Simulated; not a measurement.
# GeH₄O (singlet): from Hartree-Fock to the top rungs at distance Ge1–O2 = 1.783 Å, cc-pVDZ

How much of the correlation energy of GeH₄O (singlet) does each wave-function method recover here?

Method: cc-pVDZ, core rule «outside noble gas», up to 15 orbitals frozen; program: unnamed code, Gaussian basis.

Plan: UHF; CCSD(T) on RHF; BCCD(T) on RHF; CISD; CCSDT(Q) on RHF; CASSCF and MRCISD+Q, 2 electrons in 2 orbitals; CASSCF and NEVPT2, 2 electrons in 2 orbitals.

22 further runs of the same task are left out: 1 for a known fault of the program, 2 for a mislabelled method, 13 that didn't finish, 6 set aside as unsound or not needed.

**1. What is computed**

The geometry derives from a PBE0/def2-TZVP stationary point (not a proven minimum). One bond is set to the value named and the two fragments are kept rigid. No spin-orbit coupling is included. The filled d shell of Ge may be among the frozen orbitals whatever the setting's name suggests; the logs give the count.

6 atoms, charge 0, spin multiplicity 1.

Atoms are counted from 1 here; the program's logs count them from 0.

Bond lengths: Ge1–O2 1.783 Å, Ge1–H3 1.541 Å, Ge1–H4 1.531 Å, Ge1–H5 1.541 Å, O2–H6 0.959 Å. Angles: O2–Ge1–H3 109.9°, O2–Ge1–H4 104.3°, O2–Ge1–H5 109.9°, H3–Ge1–H4 111.4°, H3–Ge1–H5 109.7°, H4–Ge1–H5 111.4°, Ge1–O2–H6 112.7°.

In the tables R marks a restricted determinant and U an unrestricted one; 'pair' is the active space of 2 electrons in 2 orbitals; energies count from the table's Hartree-Fock row.

**2. UHF**

in.yaml

```yaml
crystal:
  periodic: [false, false, false]
  atoms:
    - {symbol: Ge, position_ang: [0.000000, -0.011677, 0.315636]}
    - {symbol: O, position_ang: [0.000000, 0.105329, -1.463675]}
    - {symbol: H, position_ang: [1.259685, -0.760144, 0.793059]}
    - {symbol: H, position_ang: [0.000000, 1.443682, 0.790510]}
    - {symbol: H, position_ang: [-1.259685, -0.760144, 0.793059]}
    - {symbol: H, position_ang: [0.000000, -0.753786, -1.890382]}
basis:
  gaussian: {orbitals: cc-pVDZ}
magnetization: {spin_polarized: true, initial_magnetization: 0}
hamiltonian: {xc: hf}
output: {orbitals: {seedname: orbitals}}
```

On the command line:

```bash
> dft run in.yaml --threads 1 --pin off --events-out ev --progress --plain --max-ram 2393MiB
```

The program printed:

```text
Functional definition: HF
  name "HF"
  cite "Fock, Z. Phys. 61, 126 (1930) doi:10.1007/BF01340294"
  parent pbe
  exchange = exact_x
  correlation = 0
626 factors; integrals over basis functions are off by at most 1.4e-3 eV
mean field evaluation 1: about -58571.2507 eV, gradient 2.3e1 eV
mean field evaluation 2: about -58571.2544 eV, gradient 2.3e1 eV
mean field evaluation 4: about -58573.4168 eV, gradient 1.4e0 eV
mean field evaluation 8: about -58573.4315 eV, gradient 2.7e-4 eV
mean field -58573.43147780 eV, -2152.5339043111 hartree, gradient 9.7e-6 eV, S^2 0.000000; 0 other end points of the search recorded, 0 dependent functions left out
reference -58573.43147780 eV, -2152.5339043111 hartree; 22, 22 occupied and 39, 39 virtual orbitals, 626 factors
Total energy: -58573.43147780 eV, -2152.5339043111 hartree
```

It took 0.88 s on 1 thread of Arm Neoverse V1, shared host.

From the report: ⟨S²⟩ of the determinant 0.000 (pure singlet: 0.00).

The unrestricted search falls back on the restricted solution.

**3. CCSD(T) on RHF**

Changes to in.yaml since step 2:

```diff
@@ -11,4 +11,3 @@
   gaussian: {orbitals: cc-pVDZ}
-magnetization: {spin_polarized: true, initial_magnetization: 0}
-hamiltonian: {xc: hf}
-output: {orbitals: {seedname: orbitals}}
+magnetization: {spin_polarized: false}
+correlation: {method: ccsd_t, electrons: outside_noble_gas}
```

Same command.

The program printed, shortened:

```text
Functional definition: HF
  name "HF"
  cite "Fock, Z. Phys. 61, 126 (1930) doi:10.1007/BF01340294"
  parent pbe
[...]
626 factors; integrals over basis functions are off by at most 1.4e-3 eV
[...]
mean field -58573.43147780 eV, -2152.5339043111 hartree, gradient 2.1e-6 eV, S^2 0.000000; 0 other end points of the search recorded, 0 dependent functions left out
15 core orbitals not correlated: weight in the atoms' cores, before any rotation towards them, 0.992 or more for the frozen orbitals, at most 0.007 for the correlated occupied ones
reference -58573.43147780 eV, -2152.5339043111 hartree; 7, 7 occupied and 39, 39 virtual orbitals, 626 factors
second order -8.04613593 eV of doubles, -0.00000000 eV of singles
cycle   1  -8.45962951 eV  change   -4.1e-1 eV  update   7.2e-2
[...]
cycle   9  -8.77887344 eV  change   -8.1e-6 eV  update   9.0e-6
perturbative correction -0.17355090 eV, -0.0063778778 hartree
Total energy: -58582.38390213 eV, -2152.8628998374 hartree
```

Wall time 1.1 s (1 thread of Arm Neoverse V1, shared host).

From the report: correlation -8.9524 eV; T1 0.012; largest double amplitude 0.03.

**4. BCCD(T) on RHF**

Changes to in.yaml since step 3:

```diff
@@ -12,2 +12,2 @@
 magnetization: {spin_polarized: false}
-correlation: {method: ccsd_t, electrons: outside_noble_gas}
+correlation: {method: bccd_t, electrons: outside_noble_gas}
```

Launched as before.

The program printed, shortened:

```text
Functional definition: HF
  name "HF"
  cite "Fock, Z. Phys. 61, 126 (1930) doi:10.1007/BF01340294"
  parent pbe
[...]
626 factors; integrals over basis functions are off by at most 1.4e-3 eV
[...]
mean field -58573.43147780 eV, -2152.5339043111 hartree, gradient 2.1e-6 eV, S^2 0.000000; 0 other end points of the search recorded, 0 dependent functions left out
15 core orbitals not correlated: weight in the atoms' cores, before any rotation towards them, 0.992 or more for the frozen orbitals, at most 0.007 for the correlated occupied ones
reference -58573.43147780 eV, -2152.5339043111 hartree; 7, 7 occupied and 39, 39 virtual orbitals, 626 factors
second order -8.04613593 eV of doubles, -0.00000000 eV of singles
cycle   1  -8.46519074 eV  change   -4.2e-1 eV  update   7.2e-2
[...]
cycle   9  -8.76554125 eV  change   -1.0e-5 eV  update   8.4e-6
perturbative correction -0.18854118 eV, -0.0069287604 hartree
Total energy: -58582.38556022 eV, -2152.8629607709 hartree
```

Wall time 1.3 s (1 thread of Arm Neoverse V1, shared host).

From the report: correlation -8.9541 eV; largest double amplitude 0.04.

**5. CISD**

Changes to in.yaml since step 4:

```diff
@@ -11,3 +11,2 @@
   gaussian: {orbitals: cc-pVDZ}
-magnetization: {spin_polarized: false}
-correlation: {method: bccd_t, electrons: outside_noble_gas}
+correlation: {active_space: {ras: {orbitals: [7, 0, 39], electrons: 14, max_holes: 2, max_particles: 2}, fixed_orbitals: true}}
```

The command is unchanged.

The program printed:

```text
Functional definition: HF
  name "HF"
  cite "Fock, Z. Phys. 61, 126 (1930) doi:10.1007/BF01340294"
  parent pbe
  exchange = exact_x
  correlation = 0
626 factors; integrals over basis functions are off by at most 1.4e-3 eV
mean field evaluation 1: about -58571.2507 eV, gradient 3.3e1 eV
mean field evaluation 2: about -58571.2544 eV, gradient 3.3e1 eV
mean field evaluation 4: about -58573.4168 eV, gradient 1.9e0 eV
mean field evaluation 8: about -58573.4315 eV, gradient 2.9e-4 eV
mean field -58573.43147780 eV, -2152.5339043111 hartree, gradient 2.1e-6 eV, S^2 0.000000; 0 other end points of the search recorded, 0 dependent functions left out
reference -58573.43147780 eV, -2152.5339043111 hartree; 22, 22 occupied and 39, 39 virtual orbitals, 626 factors
state -58581.47260915 eV, -2152.8294104381 hartree
Total energy: -58581.47260915 eV, -2152.8294104381 hartree
```

Run time: 2.3 s. Hardware: 1 thread of Arm Neoverse V1, shared host.

From the report: 53,964 determinants.

**6. CCSDT(Q) on RHF**

Changes to in.yaml since step 5:

```diff
@@ -11,2 +11,3 @@
   gaussian: {orbitals: cc-pVDZ}
-correlation: {active_space: {ras: {orbitals: [7, 0, 39], electrons: 14, max_holes: 2, max_particles: 2}, fixed_orbitals: true}}
+magnetization: {spin_polarized: false}
+correlation: {method: ccsdt_q, electrons: outside_noble_gas}
```

The command is unchanged.

The program printed, shortened:

```text
Functional definition: HF
  name "HF"
  cite "Fock, Z. Phys. 61, 126 (1930) doi:10.1007/BF01340294"
  parent pbe
[...]
1182 factors; integrals over basis functions are off by at most 1.8e-7 eV
[...]
mean field -58573.43174450 eV, -2152.5339141124 hartree, gradient 2.0e-6 eV, S^2 0.000000; 0 other end points of the search recorded, 0 dependent functions left out
15 core orbitals not correlated: weight in the atoms' cores, before any rotation towards them, 0.992 or more for the frozen orbitals, at most 0.007 for the correlated occupied ones
reference -58573.43174450 eV, -2152.5339141124 hartree; 7, 7 occupied and 39, 39 virtual orbitals, 1182 factors
second order -8.04618467 eV of doubles, -0.00000000 eV of singles
cycle   1  -8.45963300 eV  change   -4.1e-1 eV  update   8.0e-2
[...]
cycle  13  -8.96864247 eV  change    6.1e-7 eV  update   1.1e-6
perturbative correction -0.02022288 eV, -0.0007431771 hartree
Total energy: -58582.42060985 eV, -2152.8642488210 hartree
```

It took 20 s on 1 thread of Arm Neoverse V1, shared host; peak memory 0.35 GiB.

From the report: correlation -8.9889 eV; T1 0.012; largest double amplitude 0.04.

**7. CASSCF and MRCISD+Q, 2 electrons in 2 orbitals**

Changes to in.yaml since step 6:

```diff
@@ -11,3 +11,2 @@
   gaussian: {orbitals: cc-pVDZ}
-magnetization: {spin_polarized: false}
-correlation: {method: ccsdt_q, electrons: outside_noble_gas}
+correlation: {method: fic_mrcisd_q, electrons: outside_noble_gas, active_space: {window: {electrons: 2, orbitals: 2}}}
```

Launched as before.

The program printed, shortened:

```text
Functional definition: HF
  name "HF"
  cite "Fock, Z. Phys. 61, 126 (1930) doi:10.1007/BF01340294"
  parent pbe
[...]
626 factors; integrals over basis functions are off by at most 1.4e-3 eV
[...]
mean field -58573.43147780 eV, -2152.5339043111 hartree, gradient 2.1e-6 eV, S^2 0.000000; 0 other end points of the search recorded, 0 dependent functions left out
reference -58573.43147780 eV, -2152.5339043111 hartree; 22, 22 occupied and 39, 39 virtual orbitals, 626 factors
state -58573.98569631 eV, -2152.5542714660 hartree
contracted CI cycle   1: correlation 0.00000000 eV, 0.0000000000 hartree, residual 2.81e1 eV
contracted CI cycle   2: correlation -7.31082055 eV, -0.2686676998 hartree, residual 4.97e0 eV
contracted CI cycle   3: correlation -7.57526840 eV, -0.2783859790 hartree, residual 1.19e0 eV
contracted CI cycle   4: correlation -7.59180659 eV, -0.2789937463 hartree, residual 2.99e-1 eV
[...]
contracted CI cycle   3: correlation -7.74371863 eV, -0.2845764109 hartree, residual 1.09e0 eV
contracted CI cycle   4: correlation -7.75879200 eV, -0.2851303469 hartree, residual 2.92e-1 eV
contracted CI cycle   5: correlation -7.76012407 eV, -0.2851792997 hartree, residual 8.86e-2 eV
contracted CI cycle   6: correlation -7.76024330 eV, -0.2851836813 hartree, residual 2.72e-2 eV
contracted CI cycle   7: correlation -7.76025604 eV, -0.2851841492 hartree, residual 1.13e-2 eV
contracted CI cycle   8: correlation -7.76025809 eV, -0.2851842248 hartree, residual 3.73e-3 eV
contracted CI cycle   9: correlation -7.76025832 eV, -0.2851842332 hartree, residual 1.27e-3 eV
state -58573.80939833 eV, -2152.5477926345 hartree; corrected -58582.29879752 eV, -2152.8597723007 hartree
state -58573.93108519 eV, -2152.5522645443 hartree; corrected -58582.30965559 eV, -2152.8601713272 hartree
WARN: the results are in doubt because another end's mean lies 0.055 eV lower, and its corrected mean 0.006 eV higher
Total energy: -58582.30965559 eV, -2152.8601713272 hartree
In doubt: another end's mean lies 0.055 eV lower, and its corrected mean 0.006 eV higher
```

Wall time 6 s (1 thread of Arm Neoverse V1, shared host).

From the report: 4 determinants; active occupations 1.98, 0.02. The program marks this result as in doubt; its last lines say why.

**8. CASSCF and NEVPT2, 2 electrons in 2 orbitals**

Changes to in.yaml since step 7:

```diff
@@ -11,2 +11,2 @@
   gaussian: {orbitals: cc-pVDZ}
-correlation: {method: fic_mrcisd_q, electrons: outside_noble_gas, active_space: {window: {electrons: 2, orbitals: 2}}}
+correlation: {method: sc_nevpt2, electrons: outside_noble_gas, active_space: {window: {electrons: 2, orbitals: 2}}}
```

The command is unchanged.

The program printed, shortened:

```text
Functional definition: HF
  name "HF"
  cite "Fock, Z. Phys. 61, 126 (1930) doi:10.1007/BF01340294"
  parent pbe
[...]
626 factors; integrals over basis functions are off by at most 1.4e-3 eV
[...]
mean field -58573.43147780 eV, -2152.5339043111 hartree, gradient 2.1e-6 eV, S^2 0.000000; 0 other end points of the search recorded, 0 dependent functions left out
reference -58573.43147780 eV, -2152.5339043111 hartree; 22, 22 occupied and 39, 39 virtual orbitals, 626 factors
state -58573.98569631 eV, -2152.5542714660 hartree
state -58573.98569631 eV, -2152.5542714660 hartree; corrected -58581.47063514 eV, -2152.8293378943 hartree
state -58573.93108519 eV, -2152.5522645443 hartree
state -58573.93108519 eV, -2152.5522645443 hartree; corrected -58581.42098658 eV, -2152.8275133434 hartree
state -58573.98569631 eV, -2152.5542714660 hartree; corrected -58581.47063514 eV, -2152.8293378943 hartree
state -58573.80939833 eV, -2152.5477926345 hartree
state -58573.80939833 eV, -2152.5477926345 hartree; corrected -58581.44607376 eV, -2152.8284352802 hartree
state -58573.98569631 eV, -2152.5542714660 hartree; corrected -58581.47063514 eV, -2152.8293378943 hartree
[...]
Total energy: -58581.47063514 eV, -2152.8293378943 hartree
```

Wall time 5.5 s (1 thread of Arm Neoverse V1, shared host).

From the report: 4 determinants; active occupations 1.98, 0.02.

**9. Misses and costs**

The yardstick is RCCSDT(Q), where the cluster series has nearly closed. Rows without a time come out of other runs: HF, MP2 and CCSD of CCSD(T), CCSDT of CCSDT(Q), CASSCF and MRCISD of the multireference runs.

Differences are taken before rounding.

| method | energy from the lowest RHF (meV) | from RCCSDT(Q) (meV) | time |
| --- | --- | --- | --- |
| RHF | 0.0 | +8989.1 |  |
| RMP2 | -8046.1 | +943.0 |  |
| RCCSD | -8778.9 | +210.3 |  |
| RCCSD(T) | -8952.4 | +36.7 | 1.1 s |
| BCCD(T) | -8954.1 | +35.0 | 1.3 s |
| RCCSDT | -8968.9 | +20.2 |  |
| RCCSDT(Q) | -8989.1 | 0 | 20 s |
| CASSCF pair | -554.2 | +8434.9 |  |
| NEVPT2 pair | -8039.2 | +950.0 | 5.5 s |

Not comparable, so not listed: CISD; CASSCF and MRCISD+Q, 2 electrons in 2 orbitals (they don't share determinant, frozen orbitals or solution with the rows shown, or repeat one).

**10. Summary of results**

| quantity | value |
| --- | --- |
| RCCSDT(Q) below the RHF energy | -8.9891 eV |
| RMP2 from RCCSDT(Q) | +943.0 meV |
| RCCSD from RCCSDT(Q) | +210.3 meV |
| RCCSD(T) from RCCSDT(Q) | +36.7 meV |
| NEVPT2 pair from RCCSDT(Q) | +950.0 meV |
| levels within 1 kcal/mol (43 meV) | RCCSD(T), BCCD(T), RCCSDT |
| T1 diagnostic | 0.012 |

**Reading.** RCCSD(T) misses by +36.7 meV, 0.4 % of the correlation energy. These misses are within one basis, not against nature.
